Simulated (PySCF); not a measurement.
# wB97X/def2-TZVPP (core potential) run of RbLi (SMILES [Li][Rb])

What is the energy change on altering one bond length of RbLi at wB97X/def2-TZVPP (core potential)? Input form: a Python script.

The calculation is run with PySCF 2.14.0.

2 further runs of the same task are left out: 2 set aside as unsound or not needed.

**1. The system as given**

RbLi has 2 atoms, charge 0, and is taken as a singlet. SMILES: `[Li][Rb]`. Geometry: relaxed at PBE0-D4/def2-TZVP.

Bond lengths: Li1–Rb2 3.553 Å.

**2. A single-point energy at wB97X/def2-TZVPP (core potential)**

The input, job.py:

```python
from pyscf import gto, dft

mol = gto.Mole()
mol.atom = '''
Li       0.000000       0.000000      -0.201360
Rb       0.000000       0.000000       3.351730
'''
mol.ecp = {'Rb': 'def2-svp'}
mol.verbose = 3
mol.charge = 0
mol.max_memory = 1860
mol.basis = 'def2-tzvpp'
mol.build()

mf = dft.RKS(mol, xc='wb97x')
mf.conv_tol = 1e-10
mf.grids.level = 5
mf.kernel()
if not mf.converged:
    mf = mf.newton().run(mf.mo_coeff, mf.mo_occ)

energy = mf.e_tot
print('E = %.10f Eh' % energy)
```

Started as:

```bash
OMP_NUM_THREADS=1 python job.py
```

The log of the run:

```text
converged SCF energy = -31.5916297381725
E = -31.5916297382 Eh
```

Run time: 7.8 s. Hardware: 1 thread of AMD EPYC (Zen 3), shared host; peak memory 0.28 GiB.

**3. The distorted shape at the same level**

The input, run.py:

```python
from pyscf import gto, dft

mol = gto.M(
    atom='''
Li     0.000000     0.000000    -1.387758
Rb     0.000000     0.000000     6.333852
''',
    basis='def2-tzvpp',
    ecp={'Rb': 'def2-svp'},
    max_memory=1860,
    verbose=4,
    unit='bohr',
)

ks = dft.RKS(mol, xc='wb97x')
ks.grids.level = 5
ks.conv_tol = 1e-10
ks.kernel()
if not ks.converged:
    ks = ks.newton().run(ks.mo_coeff, ks.mo_occ)

e_tot = ks.e_tot
print('E = %.10f Eh' % e_tot)
```

Started as:

```bash
OMP_NUM_THREADS=1 python run.py
```

The log of the run:

```text
PySCF version 2.14.0

[INPUT] num. atoms = 2
[INPUT] num. electrons = 12
[INPUT] charge = 0
[INPUT] spin (= nelec alpha-beta = 2S) = 0
[INPUT] symmetry False subgroup None
[INPUT] Mole.unit = bohr
[INPUT] Symbol           X                Y                Z      unit          X                Y                Z       unit  Magmom
[INPUT]  1 Li     0.000000000000   0.000000000000  -0.734369907872 AA    0.000000000000   0.000000000000  -1.387758000000 Bohr   0.0
[INPUT]  2 Rb     0.000000000000   0.000000000000   3.351730135740 AA    0.000000000000   0.000000000000   6.333852000000 Bohr   0.0

nuclear repulsion = 3.49668009650837
number of shells = 23
number of NR pGTOs = 75
number of NR cGTOs = 59
basis = def2-tzvpp
ecp = {'Rb': 'def2-svp'}

******** <class 'pyscf.dft.rks.RKS'> ********
method = RKS
initial guess = minao
damping factor = 0
level_shift factor = 0
DIIS = <class 'pyscf.scf.diis.CDIIS'>
diis_start_cycle = 1
diis_space = 8
diis_damp = 0
SCF conv_tol = 1e-10
SCF conv_tol_grad = None
SCF max_cycles = 50
direct_scf = True
direct_scf_tol = 1e-13
XC library pyscf.dft.libxc version 7.0.0
    S. Lehtola, C. Steigemann, M. J.T. Oliveira, and M. A.L. Marques.,  SoftwareX 7, 1–5 (2018)
XC functionals = wb97x
radial grids:
    Treutler-Ahlrichs [JCP 102, 346 (1995); DOI:10.1063/1.469408] (M4) radial grids

becke partition: Becke, JCP 88, 2547 (1988); DOI:10.1063/1.454033
pruning grids: <function nwchem_prune>
grids dens level: 5
symmetrized grids: False
atomic radii adjust function: <function treutler_atomic_radii_adjust>
small_rho_cutoff = 0
Set gradient conv threshold to 1e-05
Initial guess from minao.
tot grids = 88904
init E= -28.777582257347
  HOMO = -0.221820026329136  LUMO = -0.128553701529554  gap/eV = 2.53791
cycle= 1 E= -31.5587733328544  delta_E= -2.78  |g|= 0.289  |ddm|= 2.26
  HOMO = -0.154483424413017  LUMO = -0.0122366360424961  gap/eV = 3.87073
cycle= 2 E= -31.5852922487992  delta_E= -0.0265  |g|= 0.0616  |ddm|= 0.949
  HOMO = -0.159569506648522  LUMO = -0.0128405420076998  gap/eV = 3.99270
cycle= 3 E= -31.5870041622141  delta_E= -0.00171  |g|= 0.0105  |ddm|= 0.188
  HOMO = -0.159085972097877  LUMO = -0.0122170429115998  gap/eV = 3.99651
cycle= 4 E= -31.587337081624  delta_E= -0.000333  |g|= 0.00558  |ddm|= 0.0982
  HOMO = -0.158513349692376  LUMO = -0.0114714831231826  gap/eV = 4.00121
cycle= 5 E= -31.5874811354158  delta_E= -0.000144  |g|= 0.00116  |ddm|= 0.0946
  HOMO = -0.158163766261371  LUMO = -0.0108911549984594  gap/eV = 4.00749
cycle= 6 E= -31.5874874735745  delta_E= -6.34e-06  |g|= 0.000344  |ddm|= 0.0168
  HOMO = -0.158086877015551  LUMO = -0.0106656551667821  gap/eV = 4.01154
cycle= 7 E= -31.5874879828316  delta_E= -5.09e-07  |g|= 9.68e-05  |ddm|= 0.00416
  HOMO = -0.158058613108599  LUMO = -0.0105968815170541  gap/eV = 4.01264
cycle= 8 E= -31.5874880186047  delta_E= -3.58e-08  |g|= 1.59e-05  |ddm|= 0.00122
  HOMO = -0.158059077305585  LUMO = -0.010593256211334  gap/eV = 4.01275
cycle= 9 E= -31.5874880192298  delta_E= -6.25e-10  |g|= 4.66e-06  |ddm|= 0.000373
  HOMO = -0.158058771489761  LUMO = -0.0105925474505542  gap/eV = 4.01276
cycle= 10 E= -31.5874880192821  delta_E= -5.23e-11  |g|= 8.69e-07  |ddm|= 0.000111
  HOMO = -0.158058909315285  LUMO = -0.0105926716934799  gap/eV = 4.01276
Extra cycle  E= -31.5874880192834  delta_E= -1.32e-12  |g|= 3.31e-07  |ddm|= 1.09e-05
converged SCF energy = -31.5874880192834
E = -31.5874880193 Eh
```

Run time: 6.6 s. Hardware: 1 thread of AMD EPYC (Zen 3), shared host; peak memory 0.28 GiB.

**4. Summary of results**

Level: wB97X/def2-TZVPP (core potential).

```
                                                           quantity         value
                                          first shape: total energy  -31.59163 Eh
                                         first shape: dipole moment        4.31 D
                                           first shape: HOMO energy      -4.50 eV
                                           first shape: LUMO energy      -0.15 eV
                                         first shape: HOMO–LUMO gap       4.35 eV
                                      distorted shape: total energy  -31.58749 Eh
                                     distorted shape: dipole moment        5.06 D
                                       distorted shape: HOMO energy      -4.30 eV
                                       distorted shape: LUMO energy      -0.29 eV
                                     distorted shape: HOMO–LUMO gap       4.01 eV
energy change with the Li1–Rb2 bond stretched from 3.553 to 4.086 Å      0.113 eV
```

What this shows: With the Li1–Rb2 bond stretched from 3.553 to 4.086 Å the energy rises by 0.11 eV (2.6 kcal/mol). The first shape isn't relaxed at this level, so the change isn't measured from a minimum.
